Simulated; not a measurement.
# AgMo3Rh: a trial structure relaxed

The task: take a trial cell of AgMo3Rh to zero force and stress.

Method: DFT PBE, scalar-relativistic, plane waves, PAW.

## 1. The starting structure

The structure is cubic, space group Pm-3m (No. 221). The conventional cell has a = 4.599 Å, b = 4.599 Å, c = 4.599 Å, α = 90.00°, β = 90.00°, γ = 90.00°. Ag (site symmetry m-3m) is surrounded by 12 Mo at 3.25 Å. Mo (site symmetry 4/mmm) has 2 Rh at 2.30 Å as nearest neighbours. Around Rh (site symmetry m-3m) lie 6 Mo at 2.30 Å.

As a file:

```cif
data_structure
_symmetry_space_group_name_H-M 'Pm-3m'
_symmetry_Int_Tables_number 221
_cell_length_a 4.5986
_cell_length_b 4.5986
_cell_length_c 4.5986
_cell_angle_alpha 90.000
_cell_angle_beta 90.000
_cell_angle_gamma 90.000
_cell_volume 97.25
loop_
_atom_site_label
_atom_site_type_symbol
_atom_site_symmetry_multiplicity
_atom_site_Wyckoff_symbol
_atom_site_fract_x
_atom_site_fract_y
_atom_site_fract_z
_atom_site_occupancy
Ag1 Ag 1 a 0.00000 0.00000 0.00000 1
Mo1 Mo 3 c 0.50000 0.00000 0.50000 1
Rh1 Rh 1 b 0.50000 0.50000 0.50000 1
```

Recipe of the guess: species swapped into a database cell of Sc3SnB (Pm-3m, No. 221), with Mo on the Sc sites, Ag on the Sn sites and Rh on the B sites. The dimensions are guesses.

## 2. Probe: one point on a coarse mesh

input.yaml

```yaml
crystal:
  lattice:
    - [4.59862699, 0.0, 0.0]
    - [0.0, 4.59862699, 0.0]
    - [0.0, 0.0, 4.59862699]
  atoms:
    - { symbol: Ag, position: [0.0, 0.0, 0.0] }
    - { symbol: Mo, position: [0.5, 0.0, 0.5] }
    - { symbol: Mo, position: [0.0, 0.5, 0.5] }
    - { symbol: Mo, position: [0.5, 0.5, 0.0] }
    - { symbol: Rh, position: [0.5, 0.5, 0.5] }
basis:
  ecutwfc: 420
kpoints:
  mp_grid: { grid: [4, 4, 4] }
hamiltonian:
  xc: pbe
scf:
  occupations: { method: gaussian, width: 0.1 }
  lower_state_search: "off"
output:
  forces: true
  stress: true
  eigenvalues: true
```

Command:

```
dft run input.yaml --threads 1 --pin off --max-ram 2048MiB --backend cpu --events-out ev --progress --plain --runs-dir out
```

Output, cut to the lines that bear on the results:

```text
[...]
SCF converged after 8 iterations
Free energy (F): -28853.144174 eV
[...]
E sigma→0 (E₀):  -28853.130018 eV
Entropy (-TS):   -0.028311 eV (-5.662 meV/atom)
Fermi energy:    15.789054 eV
[...]
--- Forces (eV/Å), atoms counted from 1 ---
  atom   1  Ag    -0.00000000     0.00000000    -0.00000000
  atom   2  Mo     0.00000000    -0.00000000     0.00000000
  atom   3  Mo     0.00000000     0.00000000     0.00000000
  atom   4  Mo     0.00000000    -0.00000000     0.00000000
  atom   5  Rh    -0.00000000     0.00000000     0.00000000
[...]
--- Stress (GPa, compression-positive) ---
        8.275362      -0.000000       0.000000
       -0.000000       8.275362       0.000000
        0.000000       0.000000       8.275362
  P = ⅓ Tr σ = 8.2754 GPa (82.754 kbar)
--- Band table (eV; the first three rows and the last of 10) ---
[...]
```

It took 2.7 s on 1 thread of Arm Neoverse V1, shared host; peak memory 0.37 GiB.

From the probe: pressure 8.3 GPa, largest force 0.00 eV/Å, gap on this mesh none (metal). A guess like this is first relaxed loosely on the coarse mesh.

## 3. A loose first relaxation

input.yaml: that of step 2 with these lines changed.

```diff
@@ -24 +24,6 @@
   eigenvalues: true
+relax:
+  adjacent_minimum: "off"
+  f_tol: 0.04
+  max_steps: 70
+  cell: { stress_tol: 0.4 }
```

Command:

```
dft run input.yaml --threads 1 --pin off --max-ram 2048MiB --backend cpu --events-out ev --progress --plain --runs-dir out
```

Output:

```text
Warning: RAYON_NUM_THREADS=1 ignored (pool sized by the plan → 1); use --threads N
Engine: dft, aarch64-unknown-linux-gnu
Pseudopotentials: kind: paw
Pseudopotential: Ag, paw, valence charge 19, recommended cutoff 420 eV (normal), Ag.paw
Pseudopotential: Mo, paw, valence charge 14, recommended cutoff 420 eV (normal), Mo.paw
Pseudopotential: Rh, paw, valence charge 17, recommended cutoff 420 eV (normal), Rh.paw
Functional definition: PBE
  parameter kappa = 0.804
  parameter beta = 0.06672455060314922
  exchange = pbe_x(kappa = kappa, mu = beta*pi^2/3)
  correlation = pbe_c(beta = beta)
Crystal: 5 atoms, lattice volume = 97.249 Å³
Basis set: ecut = 420 eV, 1935 PW (Γ), exchange–correlation on 64×64×64 points (8 copies of the dense FFT grid, shifted against one another)
Bands: 47, of which v1, the nominal top of the filled ones, is band 39 counted from 1 (38 counted from 0)
Symmetry: 48 space group operations
Space group: Pm-3m (ITA 221), of the structure as read, at distance tolerance 4.6e-5 Å
k-points: 10 of 64
Non-local potential: Ag, projectors of the file, l = 0: 3, l = 1: 2, l = 2: 2, l = 3: 1
Non-local potential: Mo, projectors of the file, l = 0: 3, l = 1: 2, l = 2: 2, l = 3: 1
Non-local potential: Rh, projectors of the file, l = 0: 3, l = 1: 2, l = 2: 2, l = 3: 1
PAW form: soft (Blöchl's): semilocal exchange-correlation on the pseudo side does not see the compensation charge
PAW one-centre angular grid: Ag, 590 points (default); XC on 64 Gauss nodes
PAW one-centre angular grid: Mo, 590 points (default); XC on 64 Gauss nodes
PAW one-centre angular grid: Rh, 590 points (default); XC on 64 Gauss nodes
Initial density: superposition of atomic densities (neutral atoms: chi_scale 0, normalization atom), corrected by the library's trained network
Initial wavefunctions: pseudopotential atomic-orbital guess
Functional: x = pbe(κ = 0.804, μ = 0.2195149727645171), c = pbe(β = 0.06672455060314922)
SCF iter   1: F=—  HF=-28853.171485 eV  |F-HF|=—  |Δ(HF+E_count)|=         —  Δρ=1.20e-2  dr2=1.68e-1  ethr=1.77e-3  ⟨swp⟩=5.6  Hψ=1571  notcnv=0
preconditioner: auto → Resta (q_TF=auto, 2.630 Å⁻¹)  ε∞=26.0  [insulator: Δε(μ)=0.118 eV  Ē_g=4.638 eV  σ=0.100 eV  W_gap=0.60  n_scr=26 (ndim 8)  ℏωp=23.2 eV  f_vac=0.000  D(μ)=6.70/eV (n_scr^D=80)  ε∞_Penn≈26.0]
SCF iter   2: F=—  HF=-28853.153117 eV  |F-HF|=—  |Δ(HF+E_count)|=   1.84e-2  Δρ=5.99e-3  dr2=4.60e-2  ethr=2.15e-4  ⟨swp⟩=1.0  Hψ=550  notcnv=0
SCF iter   3: F=—  HF=-28853.144502 eV  |F-HF|=—  |Δ(HF+E_count)|=   8.62e-3  Δρ=9.82e-4  dr2=1.79e-3  ethr=5.90e-5  ⟨swp⟩=2.0  Hψ=508  notcnv=0
SCF iter   4: F=—  HF=-28853.144157 eV  |F-HF|=—  |Δ(HF+E_count)|=   3.44e-4  Δρ=2.78e-4  dr2=1.07e-4  ethr=2.29e-6  ⟨swp⟩=2.0  Hψ=600  notcnv=0
SCF iter   5: F=—  HF=-28853.144145 eV  |F-HF|=—  |Δ(HF+E_count)|=   1.29e-5  Δρ=8.18e-5  dr2=5.87e-6  ethr=1.38e-7  ⟨swp⟩=2.0  Hψ=578  notcnv=0
SCF iter   6: F=—  HF=-28853.144174 eV  |F-HF|=—  |Δ(HF+E_count)|=   2.94e-5  Δρ=3.45e-5  dr2=1.09e-6  ethr=7.52e-9  ⟨swp⟩=2.0  Hψ=765  notcnv=0
SCF iter   7: F=—  HF=-28853.144174 eV  |F-HF|=—  |Δ(HF+E_count)|=   7.16e-8  Δρ=1.12e-5  dr2=1.27e-7  ethr=1.40e-9  ⟨swp⟩=2.1  Hψ=759  notcnv=0
SCF iter   8: F=-28853.144174 eV  HF=-28853.144174 eV  |F-HF|=4.37e-11  |Δ(HF+E_count)|=   3.62e-9  Δρ=1.66e-6  dr2=1.90e-9  ethr=1.28e-10  ⟨swp⟩=7.8  Hψ=1579  notcnv=0
SCF 1 converged in 8 iterations: F = -28853.144174 eV  dr2 = 1.90e-9
relax step   1: F+E_penalty+E_count = -28853.14417388 eV  Δ(F+E_penalty+E_count) = +0.000e0 eV  max|allowed force component| = 6.605e-29 eV/Å  Δτ_max = 0.0000 Å  P = +8.275 GPa  Ω = 97.249 Å³  (8 SCF iters, dr2 threshold 1.00e-7 eV, accepted)
Crystal: 5 atoms, lattice volume = 105.092 Å³
Basis set: ecut = 420 eV, 2103 PW (Γ), exchange–correlation on 64×64×64 points (8 copies of the dense FFT grid, shifted against one another)
Initial density: handed on by an earlier stage of this run
Initial wavefunctions: those handed on with the density
iter 1 solved again at ethr=7.46e-5 eV; its pass at ethr=3.10e-3 eV (dr2=5.82e-2 eV) is discarded
SCF iter   1: F=—  HF=-28853.258098 eV  |F-HF|=—  |Δ(HF+E_count)|=         —  Δρ=7.11e-3  dr2=6.03e-2  ethr=7.46e-5  ⟨swp⟩=1.0  Hψ=1871  notcnv=0
preconditioner: auto → Kerker (q_TF=auto, 2.596 Å⁻¹)  [metal: Δε(μ)=0.063 eV  Ē_g=4.293 eV  σ=0.100 eV  W_gap=0.34  n_scr=26 (ndim 8)  ℏωp=22.3 eV  f_vac=0.000  D(μ)=8.58/eV (n_scr^D=92)]
SCF iter   2: F=—  HF=-28853.249468 eV  |F-HF|=—  |Δ(HF+E_count)|=   8.63e-3  Δρ=3.11e-3  dr2=1.09e-2  ethr=7.46e-5  ⟨swp⟩=2.0  Hψ=525  notcnv=0
SCF iter   3: F=—  HF=-28853.248135 eV  |F-HF|=—  |Δ(HF+E_count)|=   1.33e-3  Δρ=9.60e-4  dr2=8.77e-4  ethr=1.39e-5  ⟨swp⟩=2.0  Hψ=538  notcnv=0
SCF iter   4: F=—  HF=-28853.248144 eV  |F-HF|=—  |Δ(HF+E_count)|=   8.74e-6  Δρ=2.14e-4  dr2=3.78e-5  ethr=1.12e-6  ⟨swp⟩=2.3  Hψ=686  notcnv=0
SCF iter   5: F=—  HF=-28853.248162 eV  |F-HF|=—  |Δ(HF+E_count)|=   1.79e-5  Δρ=5.39e-5  dr2=3.06e-6  ethr=4.85e-8  ⟨swp⟩=2.0  Hψ=857  notcnv=0
SCF iter   6: F=-28853.248162 eV  HF=-28853.248162 eV  |F-HF|=6.11e-9  |Δ(HF+E_count)|=   7.81e-7  Δρ=1.48e-5  dr2=2.78e-7  ethr=6.41e-10  ⟨swp⟩=5.4  Hψ=1755  notcnv=0
SCF 2 converged in 6 iterations: F = -28853.248162 eV  dr2 = 2.78e-7
relax step   2: F+E_penalty+E_count = -28853.24816232 eV  Δ(F+E_penalty+E_count) = -1.040e-1 eV  max|allowed force component| = 3.411e-29 eV/Å  Δτ_max = 0.0000 Å  P = -3.087 GPa  Ω = 105.092 Å³  energy of the carried Pulay correction = -2.810e-3 eV  (6 SCF iters, dr2 threshold 5.00e-7 eV, accepted)
Crystal: 5 atoms, lattice volume = 102.839 Å³
Basis set: ecut = 420 eV, 2007 PW (Γ), exchange–correlation on 64×64×64 points (8 copies of the dense FFT grid, shifted against one another)
iter 1 solved again at ethr=5.94e-6 eV; its pass at ethr=3.10e-3 eV (dr2=4.63e-3 eV) is discarded
SCF iter   1: F=—  HF=-28853.273939 eV  |F-HF|=—  |Δ(HF+E_count)|=         —  Δρ=1.96e-3  dr2=4.36e-3  ethr=5.94e-6  ⟨swp⟩=1.2  Hψ=1876  notcnv=0
preconditioner: auto → Kerker (q_TF=auto, 2.605 Å⁻¹)  [metal: Δε(μ)=0.067 eV  Ē_g=4.340 eV  σ=0.100 eV  W_gap=0.36  n_scr=26 (ndim 8)  ℏωp=22.6 eV  f_vac=0.000  D(μ)=7.48/eV (n_scr^D=80)]
SCF iter   2: F=—  HF=-28853.273316 eV  |F-HF|=—  |Δ(HF+E_count)|=   6.23e-4  Δρ=8.66e-4  dr2=7.89e-4  ethr=5.59e-6  ⟨swp⟩=2.0  Hψ=527  notcnv=0
SCF iter   3: F=—  HF=-28853.273214 eV  |F-HF|=—  |Δ(HF+E_count)|=   1.02e-4  Δρ=2.57e-4  dr2=5.99e-5  ethr=1.01e-6  ⟨swp⟩=2.0  Hψ=529  notcnv=0
SCF iter   4: F=—  HF=-28853.273258 eV  |F-HF|=—  |Δ(HF+E_count)|=   4.40e-5  Δρ=5.91e-5  dr2=2.72e-6  ethr=7.68e-8  ⟨swp⟩=2.4  Hψ=713  notcnv=0
iter 5 did not close the SCF: its close was put off for the readings that it lacked (scf_convergence_deferred on its scf_iter line)
SCF iter   5: F=-28853.273258 eV  HF=-28853.273258 eV  |F-HF|=3.77e-8  |Δ(HF+E_count)|=   3.86e-7  Δρ=1.50e-5  dr2=2.20e-7  ethr=3.49e-9  ⟨swp⟩=2.0  Hψ=852  notcnv=0
SCF iter   6: F=-28853.273258 eV  HF=-28853.273258 eV  |F-HF|=3.93e-10  |Δ(HF+E_count)|=   6.59e-8  Δρ=3.89e-6  dr2=1.89e-8  ethr=2.82e-10  ⟨swp⟩=2.0  Hψ=1457  notcnv=0
SCF 3 converged in 6 iterations: F = -28853.273258 eV  dr2 = 1.89e-8
relax step   3: F+E_penalty+E_count = -28853.27325845 eV  Δ(F+E_penalty+E_count) = -2.510e-2 eV  max|allowed force component| = 2.225e-29 eV/Å  Δτ_max = 0.0000 Å  P = -0.313 GPa  Ω = 102.839 Å³  energy of the carried Pulay correction = -2.025e-3 eV  (6 SCF iters, dr2 threshold 5.00e-7 eV, accepted)
Initial wavefunctions: pseudopotential atomic-orbital guess (no wavefunctions were taken with the density)
iter 1 solved again at ethr=1.24e-7 eV; its pass at ethr=3.10e-3 eV (dr2=9.66e-5 eV) is discarded
SCF iter   1: F=—  HF=-28853.274822 eV  |F-HF|=—  |Δ(HF+E_count)|=         —  Δρ=3.08e-4  dr2=3.92e-6  ethr=1.24e-7  ⟨swp⟩=3.1  Hψ=2721  notcnv=0
preconditioner: auto → Kerker (q_TF=auto, 2.605 Å⁻¹)  [metal: Δε(μ)=0.072 eV  Ē_g=4.351 eV  σ=0.100 eV  W_gap=0.38  n_scr=26 (ndim 8)  ℏωp=22.6 eV  f_vac=0.000  D(μ)=7.58/eV (n_scr^D=80)]
SCF iter   2: F=—  HF=-28853.275140 eV  |F-HF|=—  |Δ(HF+E_count)|=   3.18e-4  Δρ=1.57e-4  dr2=1.00e-6  ethr=5.02e-9  ⟨swp⟩=2.3  Hψ=855  notcnv=0
SCF iter   3: F=—  HF=-28853.275226 eV  |F-HF|=—  |Δ(HF+E_count)|=   8.59e-5  Δρ=1.21e-5  dr2=1.09e-8  ethr=1.29e-9  ⟨swp⟩=3.0  Hψ=867  notcnv=0
iter 4 did not close the SCF: its close was put off for the readings that it lacked (scf_convergence_deferred on its scf_iter line)
SCF iter   4: F=-28853.275227 eV  HF=-28853.275227 eV  |F-HF|=1.28e-9  |Δ(HF+E_count)|=   4.27e-7  Δρ=1.19e-6  dr2=9.09e-10  ethr=1.40e-11  ⟨swp⟩=2.0  Hψ=789  notcnv=0
iter 5 did not close the SCF: its close was put off for the readings that it lacked (scf_convergence_deferred on its scf_iter line)
SCF iter   5: F=-28853.275227 eV  HF=-28853.275227 eV  |F-HF|=4.00e-11  |Δ(HF+E_count)|=   1.47e-9  Δρ=3.56e-7  dr2=1.70e-10  ethr=1.17e-12  ⟨swp⟩=1.0  Hψ=470  notcnv=0
SCF iter   6: F=-28853.275227 eV  HF=-28853.275227 eV  |F-HF|=7.28e-12  |Δ(HF+E_count)|=  3.64e-12  Δρ=1.24e-7  dr2=1.95e-11  ethr=1.00e-12  ⟨swp⟩=2.0  Hψ=1086  notcnv=0
SCF 4 converged in 6 iterations: F = -28853.275227 eV  dr2 = 1.95e-11
relax step   4: F+E_penalty+E_count = -28853.27522664 eV  Δ(F+E_penalty+E_count) = -1.968e-3 eV  max|allowed force component| = 1.178e-29 eV/Å  Δτ_max = 0.0000 Å  P = -0.317 GPa  Ω = 102.839 Å³  stress off target by 3.17e-1 GPa  SCF on the basis re-selected at this cell (its energy is not comparable with the rows above)  (6 SCF iters)
basis re-selected at this cell: Δ(F+E_penalty+E_count) = -1.968e-3 eV, ΔP = -0.003 GPa vs the last step (what re-selecting the basis moved, of the pressure what is left beyond the Pulay correction that the steps carried, after the strain that the cell walked since its last selection, with what the two solves' SCF thresholds leave and, on support functions, any second-order correction that the steps lacked; it is no measure of the basis error at this ecutwfc). This SCF's stress stands 3.17e-1 GPa from its target on what of the cell is left free (relax.cell.stress_tol is 4.00e-1 GPa) and its largest allowed force component is 1.18e-29 eV/Å (relax.f_tol is 4.00e-2 eV/Å): within both
SCF converged after 6 iterations
Free energy (F): -28853.275227 eV
Harris-Foulkes:  -28853.275227 eV  (|F-HF|=7.28e-12)
Internal energy: -28853.237324 eV  (E = F + TS)
E sigma→0 (E₀):  -28853.256275 eV
Entropy (-TS):   -0.037903 eV (-7.581 meV/atom)
Fermi energy:    14.683582 eV
--- Per-component energies (eV) ---
  E_band       = -946.969096
  E_kinetic    = 2414.036237
  E_local      = -8489.359971  (includes V_loc(G=0)·N_el)
  E_nonlocal   = 868.478777
  E_hartree    = 3282.057878
  E_xc         = -948.973507
  E_vxc        = -1189.296687  (∫ρ·V_xc dr)
  E_paw        = -17093.442263  (= ΣΔE_a)
  E_vpaw       = -1114.944576  (= ΣTr[D̂ρ^β])
  E_aug_tail   = 0.001325  (compensation charges beyond the density's cutoff)
  E_ewald      = -8886.035800
  E_smearing   = -0.037903  (= −TS)
  E_closure    = 0.000000  (closes the sum)
  Σ components = -28853.275227   (vs F -28853.275227, Δ=0.00e0)
--- Forces (eV/Å), atoms counted from 1 ---
  atom   1  Ag     0.00000000    -0.00000000    -0.00000000
  atom   2  Mo    -0.00000000     0.00000000    -0.00000000
  atom   3  Mo     0.00000000     0.00000000    -0.00000000
  atom   4  Mo    -0.00000000     0.00000000    -0.00000000
  atom   5  Rh     0.00000000     0.00000000     0.00000000
  max |Σ_I F_I| component: 1.05e-29 eV/Å
--- Stress (GPa, compression-positive) ---
       -0.316527      -0.000000       0.000000
       -0.000000      -0.316527      -0.000000
        0.000000      -0.000000      -0.316527
  P = ⅓ Tr σ = -0.3165 GPa (-3.165 kbar)
--- Band table (eV; the first three rows and the last of 10) ---
  k-point 0: bands = ["-76.8745", "-65.5199", "-46.6346", "-46.6123", "-46.6123", "-40.3337", "-40.3337", "-40.3337", "-33.5450", "-33.5450", "-33.5450", "-20.7928", "-20.7928", "-20.7928", "-20.5956", "-20.5956", "-20.5956", "-20.5897", "-20.5897", "-20.5897", "8.2555", "8.3492", "8.3492", "8.5058", "8.5058", "8.5058", "10.3941", "10.3941", "10.7382", "10.7835", "10.7835", "10.7835", "13.3788", "13.3788", "15.0281", "15.0281", "15.0281", "15.9444", "15.9444", "15.9444", "16.0817", "16.0817", "16.0817", "16.2019", "16.2019", "16.2019", "16.2584"]
  k-point 1: bands = ["-76.8745", "-65.5197", "-46.6334", "-46.6183", "-46.6123", "-40.3337", "-40.3337", "-40.3337", "-33.5447", "-33.5447", "-33.5119", "-20.8569", "-20.7862", "-20.7862", "-20.6093", "-20.6023", "-20.6023", "-20.5964", "-20.5919", "-20.5919", "8.3627", "8.4813", "8.5592", "8.8467", "8.8467", "9.1948", "10.5053", "10.5236", "10.7276", "10.7987", "10.7987", "11.1191", "12.9245", "13.6151", "14.1607", "14.1607", "14.7040", "14.7292", "14.7292", "14.9524", "15.8032", "16.0511", "16.0511", "16.0565", "16.2028", "16.8074", "17.7875"]
  k-point 2: bands = ["-76.8745", "-65.5195", "-46.6294", "-46.6272", "-46.6123", "-40.3337", "-40.3337", "-40.3337", "-33.5446", "-33.5446", "-33.4787", "-20.9285", "-20.7788", "-20.7788", "-20.6211", "-20.6116", "-20.6116", "-20.5974", "-20.5924", "-20.5924", "8.3758", "8.6162", "8.6757", "9.3093", "9.3093", "10.3977", "10.6185", "10.6675", "10.7430", "10.7430", "11.0966", "11.3609", "12.4691", "13.4072", "13.4072", "13.7465", "14.0925", "14.1897", "14.1897", "14.8168", "14.8782", "15.0670", "16.0015", "16.0015", "16.0347", "16.2038", "17.6767"]
  k-point 9: bands = ["-76.8745", "-65.5186", "-46.6293", "-46.6293", "-46.6293", "-40.3338", "-40.3338", "-40.3338", "-33.4779", "-33.4779", "-33.4779", "-21.0432", "-20.8700", "-20.8700", "-20.6925", "-20.6925", "-20.6925", "-20.5327", "-20.5327", "-20.5327", "10.2230", "10.2230", "10.2230", "10.2923", "10.2923", "10.2923", "10.9217", "10.9217", "11.0095", "11.0095", "11.2332", "11.9676", "11.9676", "11.9676", "13.5289", "13.5289", "13.5289", "13.8712", "14.4635", "14.4635", "14.4635", "15.4346", "15.4346", "15.5467", "15.5467", "15.5467", "16.0401"]
--- Relaxed structure (3 steps of the walk, 3 accepted, 1 SCFs on fresh bases) ---
  F+E_penalty+E_count = -28853.27522664 eV   max|allowed force component| = 1.178e-29 eV/Å   (the final SCF, on the basis selected at the relaxed cell)
  cell:  # Å, volume = 102.8390 Å³
    - [4.685104884561258, -1.3160521286646111e-33, -5.135813185032629e-34]
    - [-1.1876567990387953e-33, 4.685104884561258, 0.0]
    - [-2.5679065925163143e-34, 0.0, 4.685104884561258]
  atoms:
    - { symbol: Ag, position: [2.198728496547681e-35, -1.4658189977164492e-35, 1.221515831445921e-36] }
    - { symbol: Mo, position: [0.5, 1.919524878055896e-36, 0.5] }
    - { symbol: Mo, position: [-1.3785678669101234e-35, 0.5, 0.5] }
    - { symbol: Mo, position: [0.5, 0.5, -1.3960180930801494e-36] }
    - { symbol: Rh, position: [0.5, 0.5, 0.5] }
```

Wall time 11 s (1 thread of Arm Neoverse V1, shared host); peak memory 0.39 GiB.

Relaxation path:

| step | E - E(step 1) (eV/cell) | largest force component (eV/Å) | pressure (GPa) | volume (Å³) |
| --- | --- | --- | --- | --- |
| 1 | 0.0000 | 0.0000 | 8.28 | 97.25 |
| 2 | -0.1040 | 0.0000 | -3.09 | 105.09 |
| 3 | -0.1291 | 0.0000 | -0.31 | 102.84 |
| 4 | -0.1311 | 0.0000 | -0.32 | 102.84 |

Step 1 is the start. Step 4 repeats the geometry before it on a plane-wave basis chosen anew for that cell, so its energy need not be comparable with the rows above.

|  | before | after | change |
| --- | --- | --- | --- |
| a (Å) | 4.599 | 4.685 | +1.9 % |
| b (Å) | 4.599 | 4.685 | +1.9 % |
| c (Å) | 4.599 | 4.685 | +1.9 % |
| volume (Å³/atom) | 19.45 | 20.57 | +5.7 % |
| shortest distance (Å) | 2.299 | 2.343 | +1.9 % |
| space group (0.01 Å) | Pm-3m | Pm-3m | same |

Forces and stress were held to the start's 48 operations: a distortion of lower symmetry was not tested.

[end of part 1 of 2]
